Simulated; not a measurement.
The system is ZrMoC2.

```
CELL_PARAMETERS angstrom
1.60072 0.92418 5.25235
-1.60072 0.92418 5.25235
0.00000 -1.84835 5.25235
ATOMIC_POSITIONS crystal
Mo 0.00000 0.00000 0.00000
Zr 0.50000 0.50000 0.50000
C 0.74436 0.74436 0.74436
C 0.25564 0.25564 0.25564
```

The cell comes from a database or a generator and needn't be the stable form of this composition.

Base run:

* Program: an electronic-structure code
* Functional: PBEsol
* Potentials or basis: all-electron LAPW, scalar-relativistic
* Cutoff: 276 eV
* Density cutoff: 1103 eV
* Basis error allowed: 0.002 eV/atom
* k mesh: 10 × 10 × 10
* Occupations: fermi-dirac, width 0.05 eV
* Spin: no spin polarisation

Its results: pressure -9.7 GPa; largest force 0.084 eV/Å.

**Question.** The run is repeated on the same cell with these changes: functional from PBEsol to LDA. What comes out?

**Answer.** Pressure -14.3 GPa; largest force 0.060 eV/Å.

LDA binds more tightly than PBEsol, so the same cell stands under less pressure.

Not every run made on this cell is shown here.

Wall time of the runs with 4 atoms in the input: LDA band structure, 39 s; PBEsol band structure, 39 s. They ran on 2 threads of Arm Neoverse V2. This isn't a like-for-like benchmark. The hosts were shared with other jobs. The program was a development build.
